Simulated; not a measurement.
**AlFH₄SSi: single points with varied inputs**

How do the results and run time of AlFH₄SSi respond when the settings are drawn wide?

Program: an electronic-structure code, Gaussian basis. Level of theory: the settings change from run to run. These are calculated values, not measurements.

### Step 1. The relaxed structure

The structure was relaxed beforehand with PBE0-D4 in a triple-zeta def2 set.

8 atoms, charge 0, spin multiplicity 1.

Atoms are counted from 1 here; the program's logs count them from 0.

Bond lengths: F1–Si2 1.604 Å, Si2–Al3 2.396 Å, Si2–S4 2.286 Å, Si2–H5 1.488 Å, Al3–H6 1.582 Å, Al3–H7 1.582 Å, S4–H8 1.346 Å. Angles: F1–Si2–Al3 127.1°, F1–Si2–S4 106.7°, F1–Si2–H5 106.4°, Al3–Si2–S4 65.4°, Al3–Si2–H5 126.4°, S4–Si2–H5 101.1°, Si2–Al3–H6 117.7°, Si2–Al3–H7 115.0°, H6–Al3–H7 126.9°, Si2–S4–H8 92.3°.

### Step 2. LC-wPBE/cc-pVTZ

File in.yaml:

```yaml
crystal:
  periodic: [false, false, false]
  atoms:
    - {symbol: F, position_ang: [-1.275683, -1.955603, 0.579930]}
    - {symbol: Si, position_ang: [-0.491888, -0.601179, 0.930743]}
    - {symbol: Al, position_ang: [-0.173001, 1.295771, -0.498088]}
    - {symbol: S, position_ang: [1.450061, -0.633751, -0.274256]}
    - {symbol: H, position_ang: [0.026668, -0.761326, 2.316396]}
    - {symbol: H, position_ang: [-0.740672, 1.210895, -1.972612]}
    - {symbol: H, position_ang: [0.456399, 2.564616, 0.206687]}
    - {symbol: H, position_ang: [0.840316, -1.176523, -1.344600]}
basis:
  gaussian: {orbitals: cc-pVTZ}
hamiltonian: {xc: {name: LC-wPBE}}
output: {forces: true}
```

The run is started by

```sh
$ dft run in.yaml --threads 2 --pin off --events-out ev --progress --plain --max-ram 4352MiB
```

What it wrote, shortened:

```text
Functional definition: LC-wPBE
  name "LC-wPBE"
  cite "Vydrov & Scuseria, J. Chem. Phys. 125, 234109 (2006) doi:10.1063/1.2409292"
  cite "Heyd & Scuseria, J. Chem. Phys. 120, 7274 (2004) doi:10.1063/1.1668634"
  cite "Ernzerhof & Perdew, J. Chem. Phys. 109, 3313 (1998) doi:10.1063/1.476928"
  cite "Perdew, Burke & Ernzerhof, Phys. Rev. Lett. 77, 3865 (1996) doi:10.1103/PhysRevLett.77.3865"
  parent pbe
[...]
1202 factors; their error is unknown
394 factors; integrals over basis functions are off by at most 3.0e-5 eV
[...]
mean field -28086.58009207 eV, -1032.1627806159 hartree, gradient 3.0e-5 eV, S^2 0.000000; 0 other end points of the search recorded, 0 dependent functions left out
[...]
reference -28086.58009208 eV, -1032.1627806162 hartree; 28, 28 occupied and 160, 160 virtual orbitals, 1202 factors
Total energy: -28086.58009208 eV, -1032.1627806162 hartree
Atom 0 at    -1.275683    -1.955603     0.579930 Å, force    -0.153021    -0.269194    -0.077258 eV/Å
Atom 1 at    -0.491888    -0.601179     0.930743 Å, force     0.334329     0.330354     0.038951 eV/Å
Atom 2 at    -0.173001     1.295771    -0.498088 Å, force     0.015876    -0.060995     0.062676 eV/Å
Atom 3 at     1.450061    -0.633751    -0.274256 Å, force    -0.215302    -0.013712    -0.049653 eV/Å
Atom 4 at     0.026668    -0.761326     2.316396 Å, force    -0.052804     0.019698    -0.071397 eV/Å
Atom 5 at    -0.740672     1.210895    -1.972612 Å, force     0.018433     0.001304     0.047504 eV/Å
Atom 6 at     0.456399     2.564616     0.206687 Å, force    -0.020910    -0.033728    -0.028898 eV/Å
Atom 7 at     0.840316    -1.176523    -1.344600 Å, force     0.073399     0.026274     0.078074 eV/Å
Dipole moment:     0.009658    -0.033403     0.030498 e Å
```

Wall time 3.4 s (2 threads of Arm Neoverse V2, shared host); peak memory 0.31 GiB.

Largest force 0.472 eV/Å, dipole 0.22 D.

### Step 3. B2PLYP/aug-pcseg-2

Set apart from the defaults: atoms shaken by 0.15 Å.

File in.yaml:

```yaml
crystal:
  periodic: [false, false, false]
  atoms:
    - {symbol: F, position_ang: [-1.240782, -2.166360, 0.303507]}
    - {symbol: Si, position_ang: [-0.489789, -0.859429, 1.205313]}
    - {symbol: Al, position_ang: [-0.006999, 1.318426, -0.575534]}
    - {symbol: S, position_ang: [1.679804, -0.427006, -0.538699]}
    - {symbol: H, position_ang: [0.069763, -0.780118, 2.138347]}
    - {symbol: H, position_ang: [-0.736906, 1.151965, -1.945951]}
    - {symbol: H, position_ang: [0.206560, 2.668759, 0.419368]}
    - {symbol: H, position_ang: [0.672752, -1.085254, -1.436408]}
basis:
  gaussian: {orbitals: aug-pcseg-2}
hamiltonian: {xc: {name: B2PLYP}}
output: {forces: true}
```

The command is unchanged.

What it wrote, shortened:

```text
Functional definition: B2PLYP
  name "B2PLYP"
  cite "Grimme, J. Chem. Phys. 124, 034108 (2006) doi:10.1063/1.2148954"
  cite "Becke, Phys. Rev. A 38, 3098 (1988) doi:10.1103/PhysRevA.38.3098"
  cite "Lee, Yang & Parr, Phys. Rev. B 37, 785 (1988) doi:10.1103/PhysRevB.37.785"
[...]
1812 factors; integrals over basis functions are off by at most 1.0e-3 eV
[...]
mean field -28074.35402092 eV, -1031.7134807880 hartree, gradient 8.2e-6 eV, S^2 0.000000; 0 other end points of the search recorded, 0 dependent functions left out
16 core orbitals not correlated: weight in the atoms' cores, before any rotation towards them, 1.000 or more for the frozen orbitals, at most 0.000 for the correlated occupied ones
reference -28074.35423223 eV, -1031.7134885536 hartree; 12, 12 occupied and 260, 260 virtual orbitals, 1812 factors
second order -21.24402512 eV of doubles, -0.00000000 eV of singles
[...]
Total energy: -28080.09011901 eV, -1031.9242785050 hartree
Atom 0 at    -1.240782    -2.166360     0.303507 Å, force     1.842993     1.311733     2.400380 eV/Å
Atom 1 at    -0.489789    -0.859429     1.205313 Å, force   -10.522412     0.799536   -19.541865 eV/Å
Atom 2 at    -0.006999     1.318426    -0.575534 Å, force     0.032293    -0.404469     1.768641 eV/Å
Atom 3 at     1.679804    -0.427006    -0.538699 Å, force    -2.866364    -1.068262    -0.898822 eV/Å
Atom 4 at     0.069763    -0.780118     2.138347 Å, force     9.556274    -0.894330    15.728557 eV/Å
Atom 5 at    -0.736906     1.151965    -1.945951 Å, force    -0.078540     0.197067    -0.051274 eV/Å
Atom 6 at     0.206560     2.668759     0.419368 Å, force    -0.016633    -1.027223    -0.919705 eV/Å
Atom 7 at     0.672752    -1.085254    -1.436408 Å, force     2.052389     1.085948     1.514087 eV/Å
Dipole moment:     0.114491    -0.065376     0.338092 e Å
```

Wall time 36 s (2 threads of Arm Neoverse V2, shared host); peak memory 1.1 GiB.

Largest force 22.209 eV/Å, dipole 1.74 D.

### Step 4. RPA/ANO-RCC-VTZP

File in.yaml:

```yaml
crystal:
  periodic: [false, false, false]
  atoms:
    - {symbol: F, position_ang: [-1.275683, -1.955603, 0.579930]}
    - {symbol: Si, position_ang: [-0.491888, -0.601179, 0.930743]}
    - {symbol: Al, position_ang: [-0.173001, 1.295771, -0.498088]}
    - {symbol: S, position_ang: [1.450061, -0.633751, -0.274256]}
    - {symbol: H, position_ang: [0.026668, -0.761326, 2.316396]}
    - {symbol: H, position_ang: [-0.740672, 1.210895, -1.972612]}
    - {symbol: H, position_ang: [0.456399, 2.564616, 0.206687]}
    - {symbol: H, position_ang: [0.840316, -1.176523, -1.344600]}
basis:
  gaussian: {orbitals: ANO-RCC-VTZP}
hamiltonian: {xc: {name: HF}}
correlation: {method: rpa}
```

The command is unchanged.

What it wrote:

```text
Functional definition: HF
  name "HF"
  cite "Fock, Z. Phys. 61, 126 (1930) doi:10.1007/BF01340294"
  parent pbe
  exchange = exact_x
  correlation = 0
1151 factors; integrals over basis functions are off by at most 8.2e-4 eV
mean field evaluation 1: about -28094.0336 eV, gradient 2.9e1 eV
mean field evaluation 2: about -28094.1773 eV, gradient 2.9e1 eV
mean field evaluation 4: about -28096.3565 eV, gradient 3.0e0 eV
mean field evaluation 8: about -28096.4145 eV, gradient 2.2e-1 eV
mean field -28096.41485789 eV, -1032.5242015936 hartree, gradient 2.2e-6 eV, S^2 0.000000; 0 other end points of the search recorded, 0 dependent functions left out
16 core orbitals not correlated: weight in the atoms' cores, before any rotation towards them, 1.000 or more for the frozen orbitals, at most 0.000 for the correlated occupied ones
reference -28096.41485789 eV, -1032.5242015936 hartree; 12, 12 occupied and 160, 160 virtual orbitals, 1151 factors
Total energy: -28117.48133755 eV, -1033.2983804417 hartree
Relativity: scalar
```

Run time: 7 s. Hardware: 2 threads of Arm Neoverse V2, shared host; peak memory 0.44 GiB.

### Step 5. wPBEh/aug-cc-pVDZ

This run has density fitting with cc-pVTZ-jkfit.

in.yaml: that of step 4 with these lines changed.

```diff
@@ -12,4 +12,4 @@
 basis:
-  gaussian: {orbitals: ANO-RCC-VTZP}
-hamiltonian: {xc: {name: HF}}
-correlation: {method: rpa}
+  gaussian: {orbitals: aug-cc-pVDZ, fitting: {mean_field: cc-pVTZ-jkfit}}
+hamiltonian: {xc: {name: wPBEh}}
+output: {forces: true}
```

The command is unchanged.

What it wrote, shortened:

```text
Functional definition: wPBEh
  name "wPBEh"
  cite "Heyd, Scuseria & Ernzerhof, J. Chem. Phys. 118, 8207 (2003) doi:10.1063/1.1564060"
  cite "Krukau, Vydrov, Izmaylov & Scuseria, J. Chem. Phys. 125, 224106 (2006) doi:10.1063/1.2404663"
  cite "Heyd & Scuseria, J. Chem. Phys. 120, 7274 (2004) doi:10.1063/1.1668634"
  cite "Ernzerhof & Perdew, J. Chem. Phys. 109, 3313 (1998) doi:10.1063/1.476928"
  cite "Perdew, Burke & Ernzerhof, Phys. Rev. Lett. 77, 3865 (1996) doi:10.1103/PhysRevLett.77.3865"
  parent pbe
[...]
562 factors; integrals over basis functions are off by at most 3.4e-1 eV
562 factors; integrals over basis functions are off by at most 3.1e-5 eV
[...]
mean field -28082.83685776 eV, -1032.0252192921 hartree, gradient 3.6e-5 eV, S^2 0.000000; 0 other end points of the search recorded, 0 dependent functions left out
[...]
reference -28082.83693260 eV, -1032.0252220427 hartree; 28, 28 occupied and 112, 112 virtual orbitals, 562 factors
Total energy: -28082.83693260 eV, -1032.0252220427 hartree
Atom 0 at    -1.275683    -1.955603     0.579930 Å, force    -0.773398    -1.356151    -0.351422 eV/Å
Atom 1 at    -0.491888    -0.601179     0.930743 Å, force     0.432101     1.341762     0.396611 eV/Å
Atom 2 at    -0.173001     1.295771    -0.498088 Å, force    -0.106143     0.166455    -0.037149 eV/Å
Atom 3 at     1.450061    -0.633751    -0.274256 Å, force     0.501589    -0.011709     0.107574 eV/Å
Atom 4 at     0.026668    -0.761326     2.316396 Å, force     0.067869    -0.037130     0.191551 eV/Å
Atom 5 at    -0.740672     1.210895    -1.972612 Å, force    -0.034343    -0.015151    -0.076480 eV/Å
Atom 6 at     0.456399     2.564616     0.206687 Å, force     0.034048     0.067525     0.049252 eV/Å
Atom 7 at     0.840316    -1.176523    -1.344600 Å, force    -0.121723    -0.155600    -0.279937 eV/Å
Dipole moment:     0.044481    -0.008200     0.026309 e Å
```

It took 3.1 s on 2 threads of Arm Neoverse V2, shared host; peak memory 0.32 GiB.

Largest force 1.600 eV/Å, dipole 0.25 D.

### Step 6. B97/cc-pVTZ

Set apart from the defaults: relativity set to scalar.

in.yaml: that of step 5 with these lines changed.

```diff
@@ -12,4 +12,3 @@
 basis:
-  gaussian: {orbitals: aug-cc-pVDZ, fitting: {mean_field: cc-pVTZ-jkfit}}
-hamiltonian: {xc: {name: wPBEh}}
-output: {forces: true}
+  gaussian: {orbitals: cc-pVTZ}
+hamiltonian: {xc: {name: B97}, pseudopotentials: {relativity: scalar}}
```

Same command.

What it wrote, shortened:

```text
Functional definition: B97
  name "B97"
  cite "Becke, J. Chem. Phys. 107, 8554 (1997) doi:10.1063/1.475007"
[...]
      + integral(e_c_pw_opposite_spin*poly(b97_u_opposite, cos0, cos1, cos2))
1239 factors; their error is unknown
[...]
mean field -28145.51368503 eV, -1034.3285502104 hartree, gradient 4.5e-5 eV, S^2 0.000000; 0 other end points of the search recorded, 0 dependent functions left out
reference -28145.51371354 eV, -1034.3285512584 hartree; 28, 28 occupied and 160, 160 virtual orbitals, 1239 factors
Total energy: -28145.51371354 eV, -1034.3285512584 hartree
Relativity: scalar
```

Run time: 6.5 s. Hardware: 2 threads of Arm Neoverse V2, shared host; peak memory 0.38 GiB.

### Step 7. RPBE/STO-3G

Options: atoms shaken by 0.08 Å.

File in.yaml:

```yaml
crystal:
  periodic: [false, false, false]
  atoms:
    - {symbol: F, position_ang: [-1.320745, -2.078773, 0.541150]}
    - {symbol: Si, position_ang: [-0.432294, -0.709679, 1.109169]}
    - {symbol: Al, position_ang: [-0.147346, 1.309528, -0.570514]}
    - {symbol: S, position_ang: [1.479191, -0.682998, -0.257354]}
    - {symbol: H, position_ang: [-0.145650, -0.613502, 2.360070]}
    - {symbol: H, position_ang: [-0.643708, 1.035163, -1.987364]}
    - {symbol: H, position_ang: [0.407901, 2.470823, 0.209354]}
    - {symbol: H, position_ang: [0.964644, -1.143587, -1.349864]}
basis:
  gaussian: {orbitals: STO-3G}
hamiltonian: {xc: {name: RPBE}}
```

Same command.

What it wrote:

```text
Functional definition: RPBE
  name "RPBE"
  cite "Hammer, Hansen & Nørskov, Phys. Rev. B 59, 7413 (1999) doi:10.1103/PhysRevB.59.7413"
  cite "Perdew, Burke & Ernzerhof, Phys. Rev. Lett. 77, 3865 (1996) doi:10.1103/PhysRevLett.77.3865"
  parameter kappa = 0.804
  parameter beta = 0.06672455060314922
  exchange = rpbe_x(kappa = kappa, mu = beta*pi^2/3)
  correlation = pbe_c(beta = beta)
413 factors; integrals over basis functions are off by at most 3.1e-5 eV
mean field evaluation 1: about -27755.6801 eV, gradient 2.5e1 eV
mean field evaluation 2: about -27746.7690 eV, gradient 6.3e1 eV
mean field evaluation 4: about -27757.9401 eV, gradient 5.8e0 eV
mean field evaluation 8: about -27758.0429 eV, gradient 9.4e-2 eV
mean field -27758.04295395 eV, -1020.0892634803 hartree, gradient 3.0e-5 eV, S^2 0.000000; 0 other end points of the search recorded, 0 dependent functions left out
reference -27758.04297332 eV, -1020.0892641921 hartree; 28, 28 occupied and 8, 8 virtual orbitals, 413 factors
Total energy: -27758.04297332 eV, -1020.0892641921 hartree
```

Wall time 0.5 s (2 threads of Arm Neoverse V2, shared host).

### Step 8. r2SCAN/def2-mTZVPP

Options: multiplicity 3, D4 dispersion.

File in.yaml:

```yaml
crystal:
  periodic: [false, false, false]
  atoms:
    - {symbol: F, position_ang: [-1.275683, -1.955603, 0.579930]}
    - {symbol: Si, position_ang: [-0.491888, -0.601179, 0.930743]}
    - {symbol: Al, position_ang: [-0.173001, 1.295771, -0.498088]}
    - {symbol: S, position_ang: [1.450061, -0.633751, -0.274256]}
    - {symbol: H, position_ang: [0.026668, -0.761326, 2.316396]}
    - {symbol: H, position_ang: [-0.740672, 1.210895, -1.972612]}
    - {symbol: H, position_ang: [0.456399, 2.564616, 0.206687]}
    - {symbol: H, position_ang: [0.840316, -1.176523, -1.344600]}
basis:
  gaussian: {orbitals: def2-mTZVPP}
magnetization: {spin_polarized: true, initial_magnetization: 2}
hamiltonian: {xc: {name: r2SCAN}, dispersion: d4}
output: {forces: true}
```

Launched as before.

What it wrote, shortened:

```text
Functional definition: r2SCAN
  name "r2SCAN"
  cite "Furness, Kaplan, Ning, Perdew & Sun, J. Phys. Chem. Lett. 11, 8208 (2020) doi:10.1021/acs.jpclett.0c02405"
  cite "Furness, Kaplan, Ning, Perdew & Sun, J. Phys. Chem. Lett. 11, 9248 (2020) doi:10.1021/acs.jpclett.0c03077"
  parent r2scan
[...]
1107 factors; their error is unknown
[...]
mean field -28088.14026591 eV, -1032.2201159471 hartree, gradient 1.5e-5 eV, S^2 2.007071; 6 other end points of the search recorded, 0 dependent functions left out
[...]
reference -28088.14028469 eV, -1032.2201166371 hartree; 29, 27 occupied and 91, 93 virtual orbitals, 1107 factors
Total energy: -28088.18566564 eV, -1032.2217843562 hartree
Atom 0 at    -1.275683    -1.955603     0.579930 Å, force     0.029680    -1.247820    -0.602649 eV/Å
Atom 1 at    -0.491888    -0.601179     0.930743 Å, force     0.243038    -0.315565     1.650365 eV/Å
Atom 2 at    -0.173001     1.295771    -0.498088 Å, force     1.539795     1.006447     0.103600 eV/Å
Atom 3 at     1.450061    -0.633751    -0.274256 Å, force    -1.450421     0.281419    -0.374195 eV/Å
Atom 4 at     0.026668    -0.761326     2.316396 Å, force    -0.413558     0.601565    -0.079973 eV/Å
Atom 5 at    -0.740672     1.210895    -1.972612 Å, force    -0.217087    -0.107938     0.127773 eV/Å
Atom 6 at     0.456399     2.564616     0.206687 Å, force    -0.184196     0.355594    -0.237487 eV/Å
Atom 7 at     0.840316    -1.176523    -1.344600 Å, force     0.452751    -0.573701    -0.587434 eV/Å
Dipole moment:     0.210920     0.142844    -0.224250 e Å
```

It took 15 s on 2 threads of Arm Neoverse V2, shared host; peak memory 0.34 GiB.

Largest force 1.842 eV/Å, dipole 1.63 D, ⟨S²⟩ 2.007.

### Step 9. CAM-B3LYP/6-31G

This run has D3(BJ) with three-body dispersion.

in.yaml: that of step 8 with these lines changed.

```diff
@@ -12,5 +12,4 @@
 basis:
-  gaussian: {orbitals: def2-mTZVPP}
-magnetization: {spin_polarized: true, initial_magnetization: 2}
-hamiltonian: {xc: {name: r2SCAN}, dispersion: d4}
+  gaussian: {orbitals: 6-31G}
+hamiltonian: {xc: {name: CAM-B3LYP}, dispersion: d3bjatm}
 output: {forces: true}
```

Same command.

What it wrote, shortened:

```text
Functional definition: CAM-B3LYP
  name "CAM-B3LYP"
  cite "Yanai, Tew & Handy, Chem. Phys. Lett. 393, 51 (2004) doi:10.1016/j.cplett.2004.06.011"
  cite "Iikura, Tsuneda, Yanai & Hirao, J. Chem. Phys. 115, 3540 (2001) doi:10.1063/1.1383587"
  cite "Becke, Phys. Rev. A 38, 3098 (1988) doi:10.1103/PhysRevA.38.3098"
  cite "Lee, Yang & Parr, Phys. Rev. B 37, 785 (1988) doi:10.1103/PhysRevB.37.785"
  cite "Vosko, Wilk & Nusair, Can. J. Phys. 58, 1200 (1980) doi:10.1139/p80-159"
[...]
  # Exact exchange under (alpha + beta erf(omega r))/r, Becke's under what is left of 1/r.
[...]
621 factors; integrals over basis functions are off by at most 2.6e-4 eV
300 factors; integrals over basis functions are off by at most 6.5e-6 eV
[...]
mean field -28088.49938296 eV, -1032.2333132552 hartree, gradient 8.0e-5 eV, S^2 0.000000; 0 other end points of the search recorded, 0 dependent functions left out
[...]
reference -28088.49951707 eV, -1032.2333181837 hartree; 28, 28 occupied and 28, 28 virtual orbitals, 621 factors
Total energy: -28088.68397713 eV, -1032.2400969658 hartree
Atom 0 at    -1.275683    -1.955603     0.579930 Å, force    -1.699245    -2.822926    -0.796142 eV/Å
Atom 1 at    -0.491888    -0.601179     0.930743 Å, force     0.700711     2.801115     1.477040 eV/Å
Atom 2 at    -0.173001     1.295771    -0.498088 Å, force    -0.245940     0.635444    -0.043125 eV/Å
Atom 3 at     1.450061    -0.633751    -0.274256 Å, force     1.261627    -0.088920    -0.161713 eV/Å
Atom 4 at     0.026668    -0.761326     2.316396 Å, force     0.020346     0.012473     0.192703 eV/Å
Atom 5 at    -0.740672     1.210895    -1.972612 Å, force    -0.054772    -0.093384    -0.062382 eV/Å
Atom 6 at     0.456399     2.564616     0.206687 Å, force    -0.004461     0.042426     0.092702 eV/Å
Atom 7 at     0.840316    -1.176523    -1.344600 Å, force     0.021734    -0.486228    -0.699083 eV/Å
Dipole moment:    -0.142623     0.167083     0.040398 e Å
```

Run time: 1.6 s. Hardware: 2 threads of Arm Neoverse V2, shared host.

Largest force 3.390 eV/Å, dipole 1.07 D.

### Step 10. r2SCANh/aug-pcseg-2

Set apart from the defaults: density fitting with cc-pVTZ-jkfit, D4 dispersion.

in.yaml: that of step 9 with these lines changed.

```diff
@@ -12,4 +12,4 @@
 basis:
-  gaussian: {orbitals: 6-31G}
-hamiltonian: {xc: {name: CAM-B3LYP}, dispersion: d3bjatm}
+  gaussian: {orbitals: aug-pcseg-2, fitting: {mean_field: cc-pVTZ-jkfit}}
+hamiltonian: {xc: {name: r2SCANh}, dispersion: d4}
 output: {forces: true}
```

Launched as before.

What it wrote, shortened:

```text
Functional definition: r2SCANh
  name "r2SCANh"
  cite "Bursch, Neugebauer, Ehlert & Grimme, J. Chem. Phys. 156, 134105 (2022) doi:10.1063/5.0086040"
  cite "Furness, Kaplan, Ning, Perdew & Sun, J. Phys. Chem. Lett. 11, 8208 (2020) doi:10.1021/acs.jpclett.0c02405"
  cite "Furness, Kaplan, Ning, Perdew & Sun, J. Phys. Chem. Lett. 11, 9248 (2020) doi:10.1021/acs.jpclett.0c03077"
  parent r2scan
[...]
562 factors; integrals over basis functions are off by at most 9.1e-1 eV
[...]
mean field -28092.77631356 eV, -1032.3904875556 hartree, gradient 7.0e-5 eV, S^2 0.000000; 0 other end points of the search recorded, 0 dependent functions left out
[...]
reference -28092.77633858 eV, -1032.3904884753 hartree; 28, 28 occupied and 260, 260 virtual orbitals, 562 factors
Total energy: -28092.82596549 eV, -1032.3923122303 hartree
Atom 0 at    -1.275683    -1.955603     0.579930 Å, force     0.075178     0.111019     0.022668 eV/Å
Atom 1 at    -0.491888    -0.601179     0.930743 Å, force    -0.057701    -0.100766     0.045994 eV/Å
Atom 2 at    -0.173001     1.295771    -0.498088 Å, force    -0.000017     0.033062    -0.025673 eV/Å
Atom 3 at     1.450061    -0.633751    -0.274256 Å, force    -0.013036    -0.028816    -0.046329 eV/Å
Atom 4 at     0.026668    -0.761326     2.316396 Å, force    -0.024319     0.003298    -0.060606 eV/Å
Atom 5 at    -0.740672     1.210895    -1.972612 Å, force     0.024557     0.012325     0.063457 eV/Å
Atom 6 at     0.456399     2.564616     0.206687 Å, force    -0.028164    -0.047389    -0.035865 eV/Å
Atom 7 at     0.840316    -1.176523    -1.344600 Å, force     0.023503     0.017267     0.036355 eV/Å
Dipole moment:     0.049213    -0.034794     0.022553 e Å
```

Wall time 9.5 s (2 threads of Arm Neoverse V2, shared host); peak memory 0.5 GiB.

Largest force 0.136 eV/Å, dipole 0.31 D.

### Step 11. The runs in one table

| level | charge | multiplicity | geometry | functions | energy (eV) | time |
| --- | --- | --- | --- | --- | --- | --- |
| LC-wPBE/cc-pVTZ | 0 | 1 | relaxed | 188 | -28086.580 | 3.4 s |
| B2PLYP/aug-pcseg-2 | 0 | 1 | shaken | 288 | -28080.090 | 36 s |
| RPA/ANO-RCC-VTZP | 0 | 1 | relaxed | 188 | -28117.481 | 7 s |
| wPBEh/aug-cc-pVDZ | 0 | 1 | relaxed | 140 | -28082.837 | 3.1 s |
| B97/cc-pVTZ | 0 | 1 | relaxed | 188 | -28145.514 | 6.5 s |
| RPBE/STO-3G | 0 | 1 | shaken | 36 | -27758.043 | 0.5 s |
| r2SCAN/def2-mTZVPP | 0 | 3 | relaxed | 120 | -28088.186 | 15 s |
| CAM-B3LYP/6-31G | 0 | 1 | relaxed | 56 | -28088.684 | 1.6 s |
| r2SCANh/aug-pcseg-2 | 0 | 1 | relaxed | 288 | -28092.826 | 9.5 s |

### Step 12. Outcome

| quantity | value |
| --- | --- |
| runs | 9 |
| quickest | RPBE/STO-3G, 0.5 s |
| slowest | B2PLYP/aug-pcseg-2, 36 s |
| spread of total energies, same state and geometry | 62.7 eV |
| dipole, same state and geometry | 0.22 to 1.07 D |

In words: B2PLYP/aug-pcseg-2 took 72 times as long as RPBE/STO-3G. The jobs differ in tasks and options as well as level. Some of these runs are scalar-relativistic and others not, which shifts the totals of all-electron atoms past neon by eV; core potentials, where a basis has them, take the core out of the total altogether. At the PBE0-D4/def2-TZVP geometry and in the same state, runs without warnings or point charges leave forces up to 3.39 eV/Å (CAM-B3LYP/6-31G), against 22.2 eV/Å where the atoms were moved.
